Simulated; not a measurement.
# BaW2F: one candidate of a structure search, part 3 of 3

The task: take a trial cell of BaW2F to zero force and stress.

DFT PBE, scalar-relativistic, plane waves, PAW.

**4. Final relaxation**

The end of the coarse run is made exact in the group found at a tolerance of 0.06 Å and reduced to its primitive cell. The moments had died out, so spin is switched off.

The input, input.yaml:

```yaml
crystal:
  lattice:
    - [2.2832908271, -5.8324320018, 0.0]
    - [2.2832908271, 5.8324320018, 0.0]
    - [0.0, 0.0, 3.0433956533]
  atoms:
    - { symbol: Ba, position: [0.5, 0.5, 0.5] }
    - { symbol: W, position: [0.2155917708, 0.7844082292, 0.0] }
    - { symbol: W, position: [0.7844082292, 0.2155917708, 0.0] }
    - { symbol: F, position: [0.0, 0.0, 0.0] }
basis:
  ecutwfc: 420
kpoints:
  mp_grid: { grid: [12, 12, 16] }
hamiltonian:
  xc: pbe
scf:
  occupations: { method: gaussian, width: 0.1 }
output:
  forces: true
  stress: true
  eigenvalues: true
relax:
  adjacent_minimum: "off"
  f_tol: 0.01
  max_steps: 80
  cell: { stress_tol: 0.05 }
```

Run with:

```
$ dft run input.yaml --threads 1 --pin off --max-ram 2560MiB --backend cpu --events-out ev --progress --plain --runs-dir out
```

Log:

```text
Warning: RAYON_NUM_THREADS=1 ignored (pool sized by the plan → 1); use --threads N
Engine: dft, x86_64-unknown-linux-gnu
Pseudopotentials: kind: paw
Pseudopotential: Ba, paw, valence charge 10, recommended cutoff 420 eV (normal), Ba.paw
Pseudopotential: W, paw, valence charge 14, recommended cutoff 420 eV (normal), W.paw
Pseudopotential: F, paw, valence charge 7, recommended cutoff 420 eV (normal), F.paw
Functional definition: PBE
  parameter kappa = 0.804
  parameter beta = 0.06672455060314922
  exchange = pbe_x(kappa = kappa, mu = beta*pi^2/3)
  correlation = pbe_c(beta = beta)
Crystal: 4 atoms, lattice volume = 81.059 Å³
Basis set: ecut = 420 eV, 1583 PW (Γ), exchange–correlation on 90×90×48 points (8 copies of the dense FFT grid, shifted against one another)
Bands: 27, of which v1, the nominal top of the filled ones, is band 23 counted from 1 (22 counted from 0)
Symmetry: 8 space group operations
Space group: Cmmm (ITA 65), of the structure as read, at distance tolerance 4.3e-5 Å
k-points: 387 of 2304
Non-local potential: Ba, projectors of the file, l = 0: 3, l = 1: 2, l = 2: 2, l = 3: 2
Non-local potential: W, projectors of the file, l = 0: 3, l = 1: 2, l = 2: 2, l = 3: 1
Non-local potential: F, projectors of the file, l = 0: 2, l = 1: 2, l = 2: 1
PAW form: soft (Blöchl's): semilocal exchange-correlation on the pseudo side does not see the compensation charge
PAW one-centre angular grid: Ba, 194 points (default); XC on 64 Gauss nodes
PAW one-centre angular grid: W, 590 points (default); XC on 64 Gauss nodes
PAW one-centre angular grid: F, 110 points (default); XC on 64 Gauss nodes
Initial density: superposition of atomic densities (neutral atoms: chi_scale 0, normalization atom), corrected by the library's trained network
Initial wavefunctions: pseudopotential atomic-orbital guess
Functional: x = pbe(κ = 0.804, μ = 0.2195149727645171), c = pbe(β = 0.06672455060314922)
SCF iter   1: F=—  HF=-27524.734945 eV  |F-HF|=—  |Δ(HF+E_count)|=         —  Δρ=9.49e-3  dr2=4.26e-2  ethr=1.77e-3  ⟨swp⟩=5.9  Hψ=50514  notcnv=0
preconditioner: auto → Kerker (q_TF=auto, 2.473 Å⁻¹)  [metal: Δε(μ)=0.002 eV  Ē_g=7.422 eV  σ=0.100 eV  W_gap=0.01  n_scr=18 (ndim 8)  ℏωp=20.6 eV  f_vac=0.000  D(μ)=3.00/eV (n_scr^D=26)]
SCF iter   2: F=—  HF=-27524.730856 eV  |F-HF|=—  |Δ(HF+E_count)|=   4.09e-3  Δρ=5.47e-3  dr2=1.59e-2  ethr=9.48e-5  ⟨swp⟩=1.2  Hψ=13738  notcnv=0
SCF iter   3: F=—  HF=-27524.728295 eV  |F-HF|=—  |Δ(HF+E_count)|=   2.56e-3  Δρ=7.47e-4  dr2=1.12e-3  ethr=3.54e-5  ⟨swp⟩=2.2  Hψ=18576  notcnv=0
SCF iter   4: F=—  HF=-27524.728070 eV  |F-HF|=—  |Δ(HF+E_count)|=   2.25e-4  Δρ=3.70e-4  dr2=2.08e-4  ethr=2.48e-6  ⟨swp⟩=2.0  Hψ=14559  notcnv=0
SCF iter   5: F=—  HF=-27524.728023 eV  |F-HF|=—  |Δ(HF+E_count)|=   4.74e-5  Δρ=2.25e-4  dr2=2.96e-5  ethr=4.63e-7  ⟨swp⟩=2.0  Hψ=16896  notcnv=0
SCF iter   6: F=—  HF=-27524.728010 eV  |F-HF|=—  |Δ(HF+E_count)|=   1.24e-5  Δρ=5.37e-5  dr2=2.64e-6  ethr=6.59e-8  ⟨swp⟩=2.0  Hψ=15989  notcnv=0
SCF iter   7: F=—  HF=-27524.728010 eV  |F-HF|=—  |Δ(HF+E_count)|=   1.94e-7  Δρ=1.11e-5  dr2=1.20e-7  ethr=5.87e-9  ⟨swp⟩=2.0  Hψ=16707  notcnv=0
SCF iter   8: F=-27524.728010 eV  HF=-27524.728011 eV  |F-HF|=2.18e-9  |Δ(HF+E_count)|=   4.54e-8  Δρ=2.49e-6  dr2=1.08e-8  ethr=2.22e-10  ⟨swp⟩=6.4  Hψ=48216  notcnv=0
SCF 1 converged in 8 iterations: F = -27524.728010 eV  dr2 = 1.08e-8
relax step   1: F+E_penalty+E_count = -27524.72801050 eV  Δ(F+E_penalty+E_count) = +0.000e0 eV  max|allowed force component| = 2.310e-1 eV/Å  Δτ_max = 0.0000 Å  P = -0.320 GPa  Ω = 81.059 Å³  (8 SCF iters, dr2 threshold 1.00e-7 eV, accepted)
Crystal: 4 atoms, lattice volume = 80.809 Å³
Initial density: handed on by an earlier stage of this run
Initial wavefunctions: those handed on with the density
iter 1 solved again at ethr=2.75e-5 eV; its pass at ethr=3.10e-3 eV (dr2=1.24e-2 eV) is discarded
SCF iter   1: F=—  HF=-27524.690567 eV  |F-HF|=—  |Δ(HF+E_count)|=         —  Δρ=4.60e-3  dr2=1.20e-2  ethr=2.75e-5  ⟨swp⟩=2.1  Hψ=67335  notcnv=0
preconditioner: auto → Kerker (q_TF=auto, 2.475 Å⁻¹)  [metal: Δε(μ)=0.001 eV  Ē_g=7.475 eV  σ=0.100 eV  W_gap=0.00  n_scr=18 (ndim 8)  ℏωp=20.7 eV  f_vac=0.000  D(μ)=3.06/eV (n_scr^D=26)]
SCF iter   2: F=—  HF=-27524.689526 eV  |F-HF|=—  |Δ(HF+E_count)|=   1.04e-3  Δρ=2.74e-3  dr2=5.27e-3  ethr=2.67e-5  ⟨swp⟩=1.2  Hψ=10531  notcnv=0
SCF iter   3: F=—  HF=-27524.688850 eV  |F-HF|=—  |Δ(HF+E_count)|=   6.76e-4  Δρ=4.25e-4  dr2=1.57e-4  ethr=1.17e-5  ⟨swp⟩=2.6  Hψ=18029  notcnv=0
SCF iter   4: F=—  HF=-27524.688805 eV  |F-HF|=—  |Δ(HF+E_count)|=   4.45e-5  Δρ=1.10e-4  dr2=2.26e-5  ethr=3.49e-7  ⟨swp⟩=2.1  Hψ=18634  notcnv=0
SCF iter   5: F=—  HF=-27524.688803 eV  |F-HF|=—  |Δ(HF+E_count)|=   2.94e-6  Δρ=5.33e-5  dr2=3.29e-6  ethr=5.02e-8  ⟨swp⟩=2.2  Hψ=18524  notcnv=0
SCF iter   6: F=—  HF=-27524.688802 eV  |F-HF|=—  |Δ(HF+E_count)|=   7.74e-8  Δρ=3.26e-5  dr2=9.63e-7  ethr=7.30e-9  ⟨swp⟩=2.0  Hψ=16602  notcnv=0
SCF iter   7: F=-27524.688802 eV  HF=-27524.688802 eV  |F-HF|=5.41e-8  |Δ(HF+E_count)|=   1.22e-7  Δρ=1.00e-5  dr2=1.05e-7  ethr=8.89e-10  ⟨swp⟩=6.3  Hψ=50869  notcnv=0
SCF 2 converged in 7 iterations: F = -27524.688802 eV  dr2 = 1.05e-7
relax step   2: F+E_penalty+E_count = -27524.68880225 eV  Δ(F+E_penalty+E_count) = +3.921e-2 eV  max|allowed force component| = 8.507e-1 eV/Å  Δτ_max = 0.0532 Å  P = -0.215 GPa  Ω = 80.809 Å³  energy of the carried Pulay correction = +2.674e-4 eV  (7 SCF iters, dr2 threshold 4.00e-7 eV, rejected (line search))
Crystal: 4 atoms, lattice volume = 80.626 Å³
Basis set: ecut = 420 eV, 1571 PW (Γ), exchange–correlation on 90×90×48 points (8 copies of the dense FFT grid, shifted against one another)
iter 1 solved again at ethr=2.01e-5 eV; its pass at ethr=3.10e-3 eV (dr2=9.05e-3 eV) is discarded
SCF iter   1: F=—  HF=-27524.736376 eV  |F-HF|=—  |Δ(HF+E_count)|=         —  Δρ=3.66e-3  dr2=9.52e-3  ethr=2.01e-5  ⟨swp⟩=2.0  Hψ=62034  notcnv=0
preconditioner: auto → Kerker (q_TF=auto, 2.476 Å⁻¹)  [metal: Δε(μ)=0.006 eV  Ē_g=7.455 eV  σ=0.100 eV  W_gap=0.03  n_scr=18 (ndim 8)  ℏωp=20.7 eV  f_vac=0.000  D(μ)=3.19/eV (n_scr^D=26)]
SCF iter   2: F=—  HF=-27524.735349 eV  |F-HF|=—  |Δ(HF+E_count)|=   1.03e-3  Δρ=2.09e-3  dr2=3.94e-3  ethr=2.01e-5  ⟨swp⟩=1.1  Hψ=10470  notcnv=0
SCF iter   3: F=—  HF=-27524.734618 eV  |F-HF|=—  |Δ(HF+E_count)|=   7.30e-4  Δρ=4.23e-4  dr2=3.38e-4  ethr=8.76e-6  ⟨swp⟩=2.5  Hψ=16626  notcnv=0
SCF iter   4: F=—  HF=-27524.734556 eV  |F-HF|=—  |Δ(HF+E_count)|=   6.20e-5  Δρ=2.35e-4  dr2=7.24e-5  ethr=7.51e-7  ⟨swp⟩=2.0  Hψ=17024  notcnv=0
SCF iter   5: F=—  HF=-27524.734524 eV  |F-HF|=—  |Δ(HF+E_count)|=   3.21e-5  Δρ=7.37e-5  dr2=1.09e-5  ethr=1.61e-7  ⟨swp⟩=2.0  Hψ=16560  notcnv=0
SCF iter   6: F=—  HF=-27524.734522 eV  |F-HF|=—  |Δ(HF+E_count)|=   2.83e-6  Δρ=1.96e-5  dr2=6.99e-7  ethr=2.42e-8  ⟨swp⟩=2.0  Hψ=15779  notcnv=0
SCF iter   7: F=—  HF=-27524.734521 eV  |F-HF|=—  |Δ(HF+E_count)|=   1.43e-7  Δρ=5.16e-6  dr2=3.35e-8  ethr=1.55e-9  ⟨swp⟩=2.0  Hψ=17396  notcnv=0
SCF iter   8: F=—  HF=-27524.734521 eV  |F-HF|=—  |Δ(HF+E_count)|=   3.18e-9  Δρ=1.19e-6  dr2=2.49e-9  ethr=7.45e-11  ⟨swp⟩=2.0  Hψ=17901  notcnv=0
SCF iter   9: F=—  HF=-27524.734521 eV  |F-HF|=—  |Δ(HF+E_count)|=  2.91e-10  Δρ=3.51e-7  dr2=1.39e-10  ethr=5.54e-12  ⟨swp⟩=2.0  Hψ=17627  notcnv=0
SCF iter  10: F=-27524.734521 eV  HF=-27524.734521 eV  |F-HF|=3.64e-12  |Δ(HF+E_count)|=  1.46e-11  Δρ=7.28e-8  dr2=4.94e-12  ethr=1.00e-12  ⟨swp⟩=5.5  Hψ=45700  notcnv=0
the search or the solves at the SCF's close seem to have found levels that the self-consistency loop had missed (the run counts 3). By its estimate they hold under 1e-12 electrons; where the run keeps them, the occupations were computed again with them
SCF 3 converged in 10 iterations: F = -27524.734521 eV  dr2 = 4.94e-12
relax step   3: F+E_penalty+E_count = -27524.73452140 eV  Δ(F+E_penalty+E_count) = -6.511e-3 eV  max|allowed force component| = 3.285e-2 eV/Å  Δτ_max = 0.0145 Å  P = +0.271 GPa  Ω = 80.626 Å³  energy of the carried Pulay correction = +4.637e-4 eV  (10 SCF iters, accepted)
[... 11 lines left out ...]
relax step   4: F+E_penalty+E_count = -27524.73349424 eV  Δ(F+E_penalty+E_count) = +1.027e-3 eV  max|allowed force component| = 3.683e-2 eV/Å  Δτ_max = 0.0019 Å  P = -0.446 GPa  Ω = 81.281 Å³  energy of the carried Pulay correction = -2.370e-4 eV  (6 SCF iters, dr2 threshold 2.34e-7 eV, rejected (line search))
[... 13 lines left out ...]
relax step   5: F+E_penalty+E_count = -27524.73454632 eV  Δ(F+E_penalty+E_count) = -2.492e-5 eV  max|allowed force component| = 3.577e-3 eV/Å  Δτ_max = 0.0014 Å  P = -0.008 GPa  Ω = 80.869 Å³  energy of the carried Pulay correction = +2.034e-4 eV  (9 SCF iters, accepted)
[... 18 lines left out ...]
relax step   6: F+E_penalty+E_count = -27524.73442629 eV  Δ(F+E_penalty+E_count) = +1.200e-4 eV  max|allowed force component| = 3.594e-3 eV/Å  Δτ_max = 0.0000 Å  P = -0.011 GPa  Ω = 80.869 Å³  stress off target by 5.22e-2 GPa  SCF on the basis re-selected at this cell (its energy is not comparable with the rows above)  (9 SCF iters)
[... 11 lines left out ...]
relax step   7: F+E_penalty+E_count = -27524.73442147 eV  Δ(F+E_penalty+E_count) = +4.824e-6 eV  max|allowed force component| = 8.677e-4 eV/Å  Δτ_max = 0.0001 Å  P = +0.001 GPa  Ω = 80.877 Å³  energy of the carried Pulay correction = -1.024e-5 eV  (6 SCF iters, dr2 threshold 6.80e-9 eV, accepted)
iter 1 solved again at ethr=7.02e-7 eV; its pass at ethr=3.10e-3 eV (dr2=3.16e-4 eV) is discarded
SCF iter   1: F=—  HF=-27524.734446 eV  |F-HF|=—  |Δ(HF+E_count)|=         —  Δρ=2.79e-6  dr2=2.39e-9  ethr=7.02e-7  ⟨swp⟩=3.0  Hψ=80256  notcnv=0
eigensolver tolerance schedule: the retry pair's looser diagonalisation over-reported the residual by 132246.67 of it (diagonalisation noise at an unbounded share of the residual, at the tolerance the schedule requests for it); recorded, not acted on — ethr = c·dr2/N_el stays at c = 1.0e-1
SCF iter   2: F=—  HF=-27524.734429 eV  |F-HF|=—  |Δ(HF+E_count)|=   1.72e-5  Δρ=1.48e-6  dr2=7.09e-10  ethr=5.31e-12  ⟨swp⟩=4.2  Hψ=34015  notcnv=0
SCF iter   3: F=—  HF=-27524.734429 eV  |F-HF|=—  |Δ(HF+E_count)|=  2.40e-10  Δρ=9.66e-7  dr2=2.75e-10  ethr=1.57e-12  ⟨swp⟩=2.0  Hψ=13102  notcnv=0
iter 4 did not close the SCF: its close was put off for the readings that it lacked (scf_convergence_deferred on its scf_iter line)
SCF iter   4: F=-27524.734429 eV  HF=-27524.734429 eV  |F-HF|=7.28e-12  |Δ(HF+E_count)|=  3.20e-10  Δρ=1.48e-7  dr2=1.20e-11  ethr=1.00e-12  ⟨swp⟩=2.3  Hψ=17123  notcnv=0
iter 5 did not close the SCF: its close was put off for the readings that it lacked (scf_convergence_deferred on its scf_iter line)
SCF iter   5: F=-27524.734429 eV  HF=-27524.734429 eV  |F-HF|=3.64e-12  |Δ(HF+E_count)|=  1.09e-11  Δρ=4.83e-8  dr2=2.82e-12  ethr=1.00e-12  ⟨swp⟩=1.0  Hψ=10465  notcnv=0
iter 6 did not close the SCF: its close was put off for the readings that it lacked (scf_convergence_deferred on its scf_iter line)
SCF iter   6: F=-27524.734429 eV  HF=-27524.734429 eV  |F-HF|=0.00e0  |Δ(HF+E_count)|=  7.28e-12  Δρ=1.18e-8  dr2=4.52e-13  ethr=1.00e-12  ⟨swp⟩=1.1  Hψ=10490  notcnv=0
iter 7 did not close the SCF: its close was put off for the readings that it lacked (scf_convergence_deferred on its scf_iter line)
SCF iter   7: F=-27524.734429 eV  HF=-27524.734429 eV  |F-HF|=1.46e-11  |Δ(HF+E_count)|=  1.46e-11  Δρ=5.04e-9  dr2=5.11e-14  ethr=1.00e-12  ⟨swp⟩=1.1  Hψ=10487  notcnv=0
SCF iter   8: F=-27524.734429 eV  HF=-27524.734429 eV  |F-HF|=3.64e-12  |Δ(HF+E_count)|=  7.28e-12  Δρ=1.54e-9  dr2=1.70e-15  ethr=1.00e-12  ⟨swp⟩=3.3  Hψ=27394  notcnv=0
SCF 8 converged in 8 iterations: F = -27524.734429 eV  dr2 = 1.70e-15
relax step   8: F+E_penalty+E_count = -27524.73442898 eV  Δ(F+E_penalty+E_count) = -7.514e-6 eV  max|allowed force component| = 8.656e-4 eV/Å  Δτ_max = 0.0000 Å  P = +0.001 GPa  Ω = 80.877 Å³  stress off target by 3.31e-3 GPa  SCF on the basis re-selected at this cell (its energy is not comparable with the rows above)  (8 SCF iters)
basis re-selected at this cell: Δ(F+E_penalty+E_count) = -7.514e-6 eV, ΔP = +0.000 GPa vs the last step (what re-selecting the basis moved, of the pressure what is left beyond the Pulay correction that the steps carried, after the strain that the cell walked since its last selection, with what the two solves' SCF thresholds leave and, on support functions, any second-order correction that the steps lacked; it is no measure of the basis error at this ecutwfc). This SCF's stress stands 3.31e-3 GPa from its target on what of the cell is left free (relax.cell.stress_tol is 5.00e-2 GPa) and its largest allowed force component is 8.66e-4 eV/Å (relax.f_tol is 1.00e-2 eV/Å): within both
SCF converged after 8 iterations
Free energy (F): -27524.734429 eV
Harris-Foulkes:  -27524.734429 eV  (|F-HF|=3.64e-12)
Internal energy: -27524.718714 eV  (E = F + TS)
E sigma→0 (E₀):  -27524.726572 eV
Entropy (-TS):   -0.015715 eV (-3.929 meV/atom)
Fermi energy:    14.165151 eV
--- Per-component energies (eV) ---
  E_band       = -371.392699
  E_kinetic    = 1271.302443
  E_local      = -2775.727207  (includes V_loc(G=0)·N_el)
  E_nonlocal   = 138.442198
  E_hartree    = 1029.235623
  E_xc         = -778.434805
  E_vxc        = -711.378531  (∫ρ·V_xc dr)
  E_paw        = -22552.292633  (= ΣΔE_a)
  E_vpaw       = -352.504761  (= ΣTr[D̂ρ^β])
  E_aug_tail   = 0.001914  (compensation charges beyond the density's cutoff)
  E_ewald      = -3857.246247
  E_smearing   = -0.015715  (= −TS)
  E_closure    = 0.000000  (closes the sum)
  Σ components = -27524.734429   (vs F -27524.734429, Δ=0.00e0)
--- Forces (eV/Å), atoms counted from 1 ---
  atom   1  Ba     0.00000000    -0.00000000     0.00000000
  atom   2  W      0.00000000     0.00086561     0.00000000
  atom   3  W     -0.00000000    -0.00086561    -0.00000000
  atom   4  F     -0.00000000     0.00000000     0.00000000
  max |Σ_I F_I| component: 1.58e-30 eV/Å
--- Stress (GPa, compression-positive) ---
        0.000993      -0.000000      -0.000000
       -0.000000       0.003310      -0.000000
       -0.000000      -0.000000      -0.000361
  P = ⅓ Tr σ = 0.0013 GPa (0.013 kbar)
--- Band table (eV; the first three rows and the last of 387) ---
  k-point 0: bands = ["-59.7840", "-59.5265", "-25.0568", "-24.0905", "-24.0604", "-23.7606", "-23.4665", "-22.8645", "-14.2813", "-11.0280", "0.3569", "0.7071", "2.6487", "6.6666", "8.0252", "8.0403", "8.1184", "11.1574", "12.7828", "12.9329", "13.2864", "13.3679", "13.7273", "14.3748", "14.9024", "15.3212", "15.3959"]
  k-point 1: bands = ["-59.7835", "-59.5260", "-25.0554", "-24.0895", "-24.0593", "-23.7725", "-23.4768", "-22.8637", "-14.2531", "-11.0289", "0.3900", "0.7329", "2.4450", "6.6734", "7.9931", "7.9944", "8.1762", "11.2173", "12.9025", "12.9511", "13.1070", "13.2771", "13.7770", "14.4049", "15.1527", "15.1619", "15.6304"]
  k-point 2: bands = ["-59.7820", "-59.5247", "-25.0515", "-24.0865", "-24.0561", "-23.8063", "-23.5062", "-22.8616", "-14.1710", "-11.0324", "0.4867", "0.8076", "1.9053", "6.6919", "7.8332", "7.8598", "8.4168", "11.3885", "12.5585", "13.0037", "13.1732", "13.3095", "13.8900", "14.4740", "14.8044", "15.3539", "16.0980"]
  k-point 386: bands = ["-59.7705", "-59.5140", "-25.0206", "-24.0661", "-24.0611", "-24.0334", "-23.7335", "-22.8452", "-13.3953", "-11.1324", "-1.2706", "1.4322", "1.4974", "6.5706", "6.5823", "6.7094", "10.2860", "10.4492", "12.1224", "13.1304", "13.2595", "13.6371", "14.1151", "14.8872", "15.1109", "16.2526", "17.7925"]
--- Relaxed structure (6 steps of the walk, 4 accepted, 2 SCFs on fresh bases) ---
  F+E_penalty+E_count = -27524.73442898 eV   max|allowed force component| = 8.656e-4 eV/Å   (the final SCF, on the basis selected at the relaxed cell)
  cell:  # Å, volume = 80.8771 Å³
    - [2.2644721713234017, -5.8288227437490026, 0.0]
    - [2.2644721713234017, 5.8288227437490026, 0.0]
    - [0.0, 0.0, 3.063709775471476]
  atoms:
    - { symbol: Ba, position: [0.49999999999999994, 0.49999999999999994, 0.5] }
    - { symbol: W, position: [0.21423465151728893, 0.785765348482711, 0.0] }
    - { symbol: W, position: [0.785765348482711, 0.21423465151728893, 0.0] }
    - { symbol: F, position: [2.059298512253524e-37, 2.059298512253524e-37, 0.0] }
```

Wall time 14 min (1 thread of Intel Xeon at 2.50GHz (Skylake/Cascade Lake), shared host); peak memory 0.91 GiB.

The steps of the relaxation:

```csv
step,E - E(step 1) (eV/cell),largest force component (eV/Å),pressure (GPa),volume (Å³)
1,0.0000,0.2310,-0.32,81.06
2,0.0392,0.8507,-0.21,80.81
3,-0.0065,0.0329,0.27,80.63
4,-0.0055,0.0368,-0.45,81.28
5,-0.0065,0.0036,-0.01,80.87
6,-0.0064,0.0036,-0.01,80.87
7,-0.0064,0.0009,0.00,80.88
8,-0.0064,0.0009,0.00,80.88
```

Step 1 is the start. Steps 6, 8 each repeat the geometry before them on a plane-wave basis chosen anew, so the energy can jump there without any move. Steps 2, 4 were tried and not accepted.

Lengths and angles in the start's conventional setting:

|  | before | after | change |
| --- | --- | --- | --- |
| a (Å) | 4.567 | 4.529 | -0.8 % |
| b (Å) | 11.665 | 11.658 | -0.1 % |
| c (Å) | 3.043 | 3.064 | +0.7 % |
| volume (Å³/atom) | 20.26 | 20.22 | -0.2 % |
| shortest distance (Å) | 2.420 | 2.413 | -0.3 % |
| space group (0.01 Å) | Cmmm | Cmmm | same |

The run keeps the 8 symmetry operations of the start, so it could not have lowered the symmetry.

**5. Outcome**

What follows sums up all 3 parts. Changes of volume or cell count from the first structure of part 1.

| quantity | value |
| --- | --- |
| symmetry at the end (tolerance 0.05 Å) | space group Cmmm (No. 65) |
| conventional cell | a = 4.529 Å, b = 11.658 Å, c = 3.064 Å, α = 90.00°, β = 90.00°, γ = 90.00° |
| volume | 20.22 Å³/atom |
| energy over the elements (uncorrected; H, N, O, F and Cl as molecules) | +0.01 eV/atom |
| gap on the mesh | none (metal) |

In words: The symmetry goes from space group P2 (No. 3) to space group Cmmm (No. 65), and the volume per atom shrinks by 13.0 % from the first guess. The formation energy of this structure is too near zero to say whether it is bound against the elements. No finished test with a distortion of lower symmetry is shown, so the end may be a saddle point. The runs treat W without spin-orbit coupling. Some metallic runs here have no spin polarisation while others do; where cell and settings agree, the difference is what magnetism gains. Other magnetic orders were not searched.
